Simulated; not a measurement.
# CuO: convergence and cost, part 2 of 2

The task, for CuO: see how the length of the Broyden history moves the results, then see how the mixing preconditioner moves the results.

DFT PBE, scalar-relativistic, plane waves, PAW. Earlier steps stand in the parts before.

### Step 7. Summary: the length of the Broyden history

Each run starts from the atoms' densities, without the program's better default start. The mixer is switched to Broyden's for this series.

```
length of the Broyden history  converged  SCF cycles  energy above the lowest (meV/atom)  CPU time
                            1        yes          37                                0.00      39 s
                            2        yes          25                                0.00      33 s
                            3        yes          18                                0.00      26 s
                            5        yes          15                                0.00      23 s
```

Times: CPU seconds on a shared machine, a rough guide.

Residual dr2 (eV) at cycles 1, 3, 5 and 9:

```
length of the Broyden history        1        3        5        9
                            1  3.2e+01  2.8e+00  1.5e+00  1.2e-02
                            2  3.2e+01  2.8e+00  9.7e-01  7.2e-03
                            3  3.2e+01  2.8e+00  5.8e-01  5.9e-04
                            5  3.2e+01  2.8e+00  5.8e-01  4.1e-04
```

### Step 8. Mixing preconditioner: none

Input file input.yaml:

```yaml
crystal:
  lattice:
    - [2.8795009639, 0.0, 0.0]
    - [0.039072758, 2.8792794796, 0.0]
    - [0.0174953863, 0.0172449008, 5.1763391994]
  atoms:
    - { symbol: Cu, position: [0.5, 0.0, 0.5] }
    - { symbol: Cu, position: [0.0, 0.5, 0.0] }
    - { symbol: O, position: [0.00157603, 0.99832822, 0.2501129] }
    - { symbol: O, position: [0.99842397, 0.00167178, 0.7498871] }
basis:
  ecutwfc: 420
kpoints:
  mp_grid: { grid: [14, 14, 8] }
hamiltonian:
  xc: pbe
scf:
  occupations: { method: gaussian, width: 0.1 }
  mixing: { preconditioner: none }
  max_iter: 120
  lower_state_search: "off"
  initial_density: { chi_scale: 0, normalization: atom }
output:
  forces: true
  stress: true
  eigenvalues: true
```

Started as:

```bash
$ dft run input.yaml --threads 1 --pin off --max-ram 2560MiB --backend cpu --events-out ev --progress --plain --runs-dir out
```

Output, shortened:

```text
Warning: RAYON_NUM_THREADS=1 ignored (pool sized by the plan → 1); use --threads N
[...]
Pseudopotentials: kind: paw
Pseudopotential: Cu, paw, valence charge 19, recommended cutoff 420 eV (normal), Cu.paw
Pseudopotential: O, paw, valence charge 6, recommended cutoff 420 eV (normal), O.paw
Functional definition: PBE
[...]
Crystal: 4 atoms, lattice volume = 42.916 Å³
Basis set: ecut = 420 eV, 827 PW (Γ), exchange–correlation on 40×40×72 points (8 copies of the dense FFT grid, shifted against one another)
Bands: 30, of which v1, the nominal top of the filled ones, is band 25 counted from 1 (24 counted from 0)
Symmetry: 2 space group operations
Space group: P-1 (ITA 2), of the structure as read, at distance tolerance 3.5e-5 Å
k-points: 788 of 1568
[...]
SCF iter   1: F=—  HF=-14388.854523 eV  |F-HF|=—  |Δ(HF+E_count)|=         —  Δρ=3.03e-1  dr2=3.24e1  ethr=3.10e-3  ⟨swp⟩=4.8  Hψ=79139  notcnv=0
[...]
SCF iter  13: F=-14382.532869 eV  HF=-14382.532869 eV  |F-HF|=1.29e-10  |Δ(HF+E_count)|=   1.66e-8  Δρ=7.78e-7  dr2=1.68e-10  ethr=2.00e-10  ⟨swp⟩=6.0  Hψ=78027  notcnv=0
[...]
SCF converged after 13 iterations
Free energy (F): -14382.532869 eV
[...]
E sigma→0 (E₀):  -14382.526434 eV
Entropy (-TS):   -0.012870 eV (-3.218 meV/atom)
Fermi energy:    11.467972 eV
[...]
--- Forces (eV/Å), atoms counted from 1 ---
  atom   1  Cu     0.00000000     0.00000000     0.00000000
  atom   2  Cu     0.00000000     0.00000000     0.00000000
  atom   3  O     -0.00353484     0.00506938    -0.00943016
  atom   4  O      0.00353484    -0.00506938     0.00943016
[...]
--- Stress (GPa, compression-positive) ---
        6.404131      -0.044386       0.001718
       -0.044386       6.360664       0.015435
        0.001718       0.015435       4.660874
  P = ⅓ Tr σ = 5.8086 GPa (58.086 kbar)
--- Band table (eV; the first three rows and the last of 788) ---
[...]
```

Run time: 20 s. Hardware: 1 thread of AMD EPYC 9B45 (Zen 5), shared host; peak memory 0.93 GiB.

Read-out: -3595.6316 eV/atom at zero smearing, pressure 5.81 GPa, largest force 0.011 eV/Å and no gap on the mesh.

### Step 9. Mixing preconditioner set to kerker

Changes to input.yaml since step 8:

```diff
@@ -18,3 +18,3 @@
   occupations: { method: gaussian, width: 0.1 }
-  mixing: { preconditioner: none }
+  mixing: { preconditioner: kerker }
   max_iter: 120
```

Started as:

```bash
$ dft run input.yaml --threads 1 --pin off --max-ram 2560MiB --backend cpu --events-out ev --progress --plain --runs-dir out
```

Output, shortened:

```text
Warning: RAYON_NUM_THREADS=1 ignored (pool sized by the plan → 1); use --threads N
[...]
Pseudopotentials: kind: paw
Pseudopotential: Cu, paw, valence charge 19, recommended cutoff 420 eV (normal), Cu.paw
Pseudopotential: O, paw, valence charge 6, recommended cutoff 420 eV (normal), O.paw
Functional definition: PBE
[...]
Crystal: 4 atoms, lattice volume = 42.916 Å³
Basis set: ecut = 420 eV, 827 PW (Γ), exchange–correlation on 40×40×72 points (8 copies of the dense FFT grid, shifted against one another)
Bands: 30, of which v1, the nominal top of the filled ones, is band 25 counted from 1 (24 counted from 0)
Symmetry: 2 space group operations
Space group: P-1 (ITA 2), of the structure as read, at distance tolerance 3.5e-5 Å
k-points: 788 of 1568
[...]
SCF iter   1: F=—  HF=-14388.854523 eV  |F-HF|=—  |Δ(HF+E_count)|=         —  Δρ=3.03e-1  dr2=3.24e1  ethr=3.10e-3  ⟨swp⟩=4.8  Hψ=79139  notcnv=0
[...]
SCF iter  14: F=-14382.532869 eV  HF=-14382.532869 eV  |F-HF|=2.35e-8  |Δ(HF+E_count)|=   3.54e-8  Δρ=1.04e-5  dr2=4.05e-8  ethr=2.00e-10  ⟨swp⟩=4.3  Hψ=92621  notcnv=0
[...]
SCF converged after 14 iterations
Free energy (F): -14382.532869 eV
[...]
E sigma→0 (E₀):  -14382.526434 eV
Entropy (-TS):   -0.012870 eV (-3.218 meV/atom)
Fermi energy:    11.467900 eV
[...]
--- Forces (eV/Å), atoms counted from 1 ---
  atom   1  Cu     0.00000000     0.00000000     0.00000000
  atom   2  Cu     0.00000000     0.00000000     0.00000000
  atom   3  O     -0.00353583     0.00506950    -0.00952848
  atom   4  O      0.00353583    -0.00506950     0.00952848
[...]
--- Stress (GPa, compression-positive) ---
        6.405210      -0.044394       0.001715
       -0.044394       6.359770       0.015439
        0.001715       0.015439       4.660651
  P = ⅓ Tr σ = 5.8085 GPa (58.085 kbar)
--- Band table (eV; the first three rows and the last of 788) ---
[...]
```

Wall time 22 s (1 thread of AMD EPYC 9B45 (Zen 5), shared host); peak memory 0.93 GiB.

Result: -3595.6316 eV/atom at zero smearing, pressure 5.81 GPa, largest force 0.011 eV/Å and no gap on the mesh.

### Step 10. Mixing preconditioner set to kerker-dos

Changes to input.yaml since step 9:

```diff
@@ -18,3 +18,3 @@
   occupations: { method: gaussian, width: 0.1 }
-  mixing: { preconditioner: kerker }
+  mixing: { preconditioner: kerker_dos }
   max_iter: 120
```

Started as:

```bash
$ dft run input.yaml --threads 1 --pin off --max-ram 2560MiB --backend cpu --events-out ev --progress --plain --runs-dir out
```

Output, shortened:

```text
Warning: RAYON_NUM_THREADS=1 ignored (pool sized by the plan → 1); use --threads N
[...]
Pseudopotentials: kind: paw
Pseudopotential: Cu, paw, valence charge 19, recommended cutoff 420 eV (normal), Cu.paw
Pseudopotential: O, paw, valence charge 6, recommended cutoff 420 eV (normal), O.paw
Functional definition: PBE
[...]
Crystal: 4 atoms, lattice volume = 42.916 Å³
Basis set: ecut = 420 eV, 827 PW (Γ), exchange–correlation on 40×40×72 points (8 copies of the dense FFT grid, shifted against one another)
Bands: 30, of which v1, the nominal top of the filled ones, is band 25 counted from 1 (24 counted from 0)
Symmetry: 2 space group operations
Space group: P-1 (ITA 2), of the structure as read, at distance tolerance 3.5e-5 Å
k-points: 788 of 1568
[...]
SCF iter   1: F=—  HF=-14388.854523 eV  |F-HF|=—  |Δ(HF+E_count)|=         —  Δρ=3.03e-1  dr2=3.24e1  ethr=3.10e-3  ⟨swp⟩=4.8  Hψ=79139  notcnv=0
[...]
SCF iter  16: F=-14382.532869 eV  HF=-14382.532869 eV  |F-HF|=1.31e-8  |Δ(HF+E_count)|=   6.74e-8  Δρ=8.60e-6  dr2=3.64e-8  ethr=2.00e-10  ⟨swp⟩=5.4  Hψ=81929  notcnv=0
[...]
SCF converged after 16 iterations
Free energy (F): -14382.532869 eV
[...]
E sigma→0 (E₀):  -14382.526434 eV
Entropy (-TS):   -0.012870 eV (-3.218 meV/atom)
Fermi energy:    11.467956 eV
[...]
--- Forces (eV/Å), atoms counted from 1 ---
  atom   1  Cu     0.00000000     0.00000000     0.00000000
  atom   2  Cu     0.00000000     0.00000000     0.00000000
  atom   3  O     -0.00353512     0.00507055    -0.00938002
  atom   4  O      0.00353512    -0.00507055     0.00938002
[...]
--- Stress (GPa, compression-positive) ---
        6.403454      -0.044371       0.001721
       -0.044371       6.361673       0.015431
        0.001721       0.015431       4.660683
  P = ⅓ Tr σ = 5.8086 GPa (58.086 kbar)
--- Band table (eV; the first three rows and the last of 788) ---
[...]
```

Run time: 23 s. Hardware: 1 thread of AMD EPYC 9B45 (Zen 5), shared host; peak memory 0.92 GiB.

Result: -3595.6316 eV/atom at zero smearing, pressure 5.81 GPa, largest force 0.011 eV/Å and no gap on the mesh.

### Step 11. Mixing preconditioner set to local-kerker

Changes to input.yaml since step 10:

```diff
@@ -18,3 +18,3 @@
   occupations: { method: gaussian, width: 0.1 }
-  mixing: { preconditioner: kerker_dos }
+  mixing: { preconditioner: local_kerker }
   max_iter: 120
```

Started as:

```bash
$ dft run input.yaml --threads 1 --pin off --max-ram 2560MiB --backend cpu --events-out ev --progress --plain --runs-dir out
```

Output, shortened:

```text
Warning: RAYON_NUM_THREADS=1 ignored (pool sized by the plan → 1); use --threads N
[...]
Pseudopotentials: kind: paw
Pseudopotential: Cu, paw, valence charge 19, recommended cutoff 420 eV (normal), Cu.paw
Pseudopotential: O, paw, valence charge 6, recommended cutoff 420 eV (normal), O.paw
Functional definition: PBE
[...]
Crystal: 4 atoms, lattice volume = 42.916 Å³
Basis set: ecut = 420 eV, 827 PW (Γ), exchange–correlation on 40×40×72 points (8 copies of the dense FFT grid, shifted against one another)
Bands: 30, of which v1, the nominal top of the filled ones, is band 25 counted from 1 (24 counted from 0)
Symmetry: 2 space group operations
Space group: P-1 (ITA 2), of the structure as read, at distance tolerance 3.5e-5 Å
k-points: 788 of 1568
[...]
SCF iter   1: F=—  HF=-14388.854523 eV  |F-HF|=—  |Δ(HF+E_count)|=         —  Δρ=3.03e-1  dr2=3.24e1  ethr=3.10e-3  ⟨swp⟩=4.8  Hψ=79139  notcnv=0
[...]
SCF iter  11: F=-14382.532869 eV  HF=-14382.532869 eV  |F-HF|=1.97e-8  |Δ(HF+E_count)|=   6.75e-7  Δρ=8.53e-6  dr2=2.36e-8  ethr=2.00e-10  ⟨swp⟩=4.8  Hψ=96705  notcnv=0
[...]
SCF converged after 11 iterations
Free energy (F): -14382.532869 eV
[...]
E sigma→0 (E₀):  -14382.526434 eV
Entropy (-TS):   -0.012870 eV (-3.218 meV/atom)
Fermi energy:    11.467974 eV
[...]
--- Forces (eV/Å), atoms counted from 1 ---
  atom   1  Cu     0.00000000     0.00000000     0.00000000
  atom   2  Cu     0.00000000     0.00000000     0.00000000
  atom   3  O     -0.00353457     0.00506968    -0.00937004
  atom   4  O      0.00353457    -0.00506968     0.00937004
[...]
--- Stress (GPa, compression-positive) ---
        6.403728      -0.044387       0.001718
       -0.044387       6.361236       0.015429
        0.001718       0.015429       4.660840
  P = ⅓ Tr σ = 5.8086 GPa (58.086 kbar)
--- Band table (eV; the first three rows and the last of 788) ---
[...]
```

It took 19 s on 1 thread of AMD EPYC 9B45 (Zen 5), shared host; peak memory 0.93 GiB.

Read-out: -3595.6316 eV/atom at zero smearing, pressure 5.81 GPa, largest force 0.011 eV/Å and no gap on the mesh.

### Step 12. What the mixing preconditioner changes

Each run starts from the atoms' densities, without the program's better default start.

```
mixing preconditioner  converged  SCF cycles  energy above the lowest (meV/atom)  CPU time
                 none        yes          13                                0.00      20 s
               kerker        yes          14                                0.00      22 s
           kerker-dos        yes          16                                0.00      23 s
         local-kerker        yes          11                                0.00      19 s
```

The times were taken beside other jobs on the same host; read them as orders of magnitude.

Residual dr2 (eV) at cycles 1, 3, 5 and 9:

```
mixing preconditioner        1        3        5        9
                 none  3.2e+01  4.0e+00  4.7e+00  7.8e-05
               kerker  3.2e+01  1.8e+00  1.5e+00  1.0e-04
           kerker-dos  3.2e+01  4.2e+00  4.5e+00  1.5e-03
         local-kerker  3.2e+01  1.5e+00  1.3e+00  1.6e-05
```

### Step 13. Outcome

What follows sums up all 2 parts.

| quantity | value |
| --- | --- |
| fewest cycles, length of the Broyden history | 15 with 5 |
| fewest cycles, mixing preconditioner | 11 with local-kerker |

What this shows: Cycles by length of the Broyden history: 15 for 5, up to 37 for 1. The converged energies agree, as they must where the state is the same. Cycles by mixing preconditioner: 11 for local-kerker, up to 16 for kerker-dos. The final runs have no spin polarisation, so no magnetic state was tried and one may lie lower.
